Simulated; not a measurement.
Molecular dynamics of KRe$_{4}$O$_{8}$F$_{12}$, charge +1

input.yaml

```yaml
crystal:
  lattice:
    - [14.246856, -2.740315, 0.0]
    - [14.246856, 2.740315, 0.0]
    - [-0.9151, 0.0, 5.488975]
  atoms:
    - { symbol: K, position: [0.490383, 0.509617, 0.5] }
    - { symbol: Re, position: [0.126542, 0.025991, 0.084199] }
    - { symbol: Re, position: [0.66396, 0.737595, 0.616465] }
    - { symbol: Re, position: [0.262405, 0.33604, 0.383535] }
    - { symbol: Re, position: [0.974009, 0.873458, 0.915801] }
    - { symbol: O, position: [0.30328, 0.859063, 0.826975] }
    - { symbol: O, position: [0.084895, 0.182852, 0.175437] }
    - { symbol: O, position: [0.814679, 0.501106, 0.693065] }
    - { symbol: O, position: [0.363369, 0.994904, 0.689931] }
    - { symbol: O, position: [0.005096, 0.636631, 0.310069] }
    - { symbol: O, position: [0.498894, 0.185321, 0.306935] }
    - { symbol: O, position: [0.817148, 0.915105, 0.824563] }
    - { symbol: O, position: [0.140937, 0.69672, 0.173025] }
    - { symbol: F, position: [0.816318, 0.28778, 0.90984] }
    - { symbol: F, position: [0.952447, 0.144118, 0.353974] }
    - { symbol: F, position: [0.412405, 0.744645, 0.288753] }
    - { symbol: F, position: [0.632571, 0.726208, 0.276085] }
    - { symbol: F, position: [0.750965, 0.743963, 0.895682] }
    - { symbol: F, position: [0.012603, 0.466313, 0.502875] }
    - { symbol: F, position: [0.533687, 0.987397, 0.497125] }
    - { symbol: F, position: [0.256037, 0.249035, 0.104318] }
    - { symbol: F, position: [0.273792, 0.367429, 0.723915] }
    - { symbol: F, position: [0.255355, 0.587595, 0.711247] }
    - { symbol: F, position: [0.855882, 0.047553, 0.646026] }
    - { symbol: F, position: [0.71222, 0.183682, 0.09016] }
total_charge: 1
basis:
  ecutwfc: 420.0
kpoints:
  mp_grid: { grid: [2, 2, 2] }
hamiltonian:
  xc: pbe
scf:
  occupations: { method: fermi_dirac, width: 0.05 }
  lower_state_search: "off"
md:
  timestep: 15.0
  n_steps: 20
  ensemble: nvt_nose_hoover
  temperature: 1200.0
  initial_velocities: maxwell_boltzmann
  seed: 742814
  nose_hoover: { tau: 50.0, chain_length: 3 }
```

Launched with:

```bash
$ dft run input.yaml --threads 2 --pin off --max-ram 5120MiB --backend cpu --events-out ev --progress --plain --runs-dir out
```

It starts from an unrelaxed structure (largest force component 5.03 eV/Å).

Output, in part (warnings, step lines):

```
md step     0: t =     0.00 fs  T =  1200.0 K  F+E_penalty+E_count = -59250.12876828 eV  E_kin = 3.722688 eV  conserved = -59246.40608032 eV  (17 SCF iters)
md step     1: t =    15.00 fs  T = 11693.4 K  F+E_penalty+E_count = -59238.33280991 eV  E_kin = 36.275598 eV  conserved = -59192.97260176 eV  (15 SCF iters)
md step     2: t =    30.00 fs  T = 27630.0 K  F+E_penalty+E_count = -59210.11254297 eV  E_kin = 85.714816 eV  conserved = -59036.04653639 eV  (26 SCF iters)
md step     3: t =    45.00 fs  T = 15742.0 K  F+E_penalty+E_count = -59196.23495121 eV  E_kin = 48.835600 eV  conserved = -58973.14075779 eV  (28 SCF iters)
md step     4: t =    60.00 fs  T = 84543.1 K  F+E_penalty+E_count = -59072.07564638 eV  E_kin = 262.272996 eV  conserved = -55309.05760751 eV  (26 SCF iters)
md step     5: t =    75.00 fs  T = 59062.9 K  F+E_penalty+E_count = -59135.83746582 eV  E_kin = 183.227185 eV  conserved = -50884.54297163 eV  (35 SCF iters)
md step     6: t =    90.00 fs  T = 19807.0 K  F+E_penalty+E_count = -59169.75747161 eV  E_kin = 61.445971 eV  conserved = -50569.67325851 eV  (29 SCF iters)
md step     7: t =   105.00 fs  T = 21482.2 K  F+E_penalty+E_count = -59171.24553401 eV  E_kin = 66.643091 eV  conserved = -50180.83303999 eV  (27 SCF iters)
md step     8: t =   120.00 fs  T = 24461.3 K  F+E_penalty+E_count = -59188.30412116 eV  E_kin = 75.884675 eV  conserved = -49655.99446961 eV  (25 SCF iters)
md step     9: t =   135.00 fs  T = 33994.9 K  F+E_penalty+E_count = -58814.79534021 eV  E_kin = 105.460473 eV  conserved = 82.06984685 eV  (31 SCF iters)
md step    10: t =   150.00 fs  T = 20890.3 K  F+E_penalty+E_count = -59119.56204514 eV  E_kin = 64.806729 eV  conserved = 47371.81905514 eV  (69 SCF iters)
md step    11: t =   165.00 fs  T = 14700.4 K  F+E_penalty+E_count = -59184.88422480 eV  E_kin = 45.604231 eV  conserved = 52409.88110122 eV  (30 SCF iters)
md step    12: t =   180.00 fs  T =  1131.4 K  F+E_penalty+E_count = -59195.17481138 eV  E_kin = 3.509723 eV  conserved = 52416.46565789 eV  (27 SCF iters)
md step    13: t =   195.00 fs  T =  1937.0 K  F+E_penalty+E_count = -59202.22732418 eV  E_kin = 6.009169 eV  conserved = 52430.49177873 eV  (28 SCF iters)
md step    14: t =   210.00 fs  T =  7462.9 K  F+E_penalty+E_count = -59182.90929470 eV  E_kin = 23.151768 eV  conserved = 52538.82145700 eV  (29 SCF iters)
md step    15: t =   225.00 fs  T =  6121.3 K  F+E_penalty+E_count = -58334.09178588 eV  E_kin = 18.989886 eV  conserved = 405293.67709005 eV  (33 SCF iters)
md step    16: t =   240.00 fs  T =  2852.6 K  F+E_penalty+E_count = -59047.19792401 eV  E_kin = 8.849346 eV  conserved = 774542.05817900 eV  (30 SCF iters)
md step    17: t =   255.00 fs  T =  2689.8 K  F+E_penalty+E_count = -59178.86172042 eV  E_kin = 8.344337 eV  conserved = 786299.95679278 eV  (33 SCF iters)
Error: SIGTERM received: cancelled by the caller after 22 completed SCF iterations
```

The run was cut off at its time limit. The conserved energy changed by up to 3.4e+07 meV per atom, so the integration failed: the time step of 15 fs is too long for the fastest motions that this run met, and the later frames carry no physical meaning.

Mean squared displacements from the first frame to the last, about the centre of mass: K 1.48 Å², Re 180.89 Å², O 12394.62 Å², F 295.55 Å².

Last frame:

```xyz
25
Lattice="14.2469 -2.7403 0.0000 14.2469 2.7403 0.0000 -0.9151 0.0000 5.4890" Properties=species:S:1:pos:R:3
K 13.185 0.784 1.980
Re 2.320 0.063 -1.480
Re 20.576 0.571 1.869
Re 17.016 15.126 -15.525
Re 32.243 -1.609 -2.498
O 14.885 2.352 0.717
O 10.199 4.516 2.884
O 19.020 -2.278 12.132
O -109.230 -181.788 203.156
O -64.015 10.994 57.166
O 9.398 -4.500 0.881
O 34.380 12.344 8.933
O 4.722 -18.284 2.442
F 12.684 -3.033 5.963
F 21.370 16.951 18.472
F 42.800 6.009 16.348
F -7.122 -15.829 10.266
F 22.908 -0.984 4.013
F -12.311 -7.407 18.002
F 20.382 -0.098 -0.413
F 8.207 0.235 0.031
F 10.495 0.008 6.160
F 11.355 12.636 8.705
F 12.605 -1.977 3.247
F 17.540 2.547 -0.167
```

Run time: 18 min on 2 threads of Intel(R) Xeon(R) Platinum 8488C (Sapphire Rapids), on a shared host, peak memory 1.3 GiB.
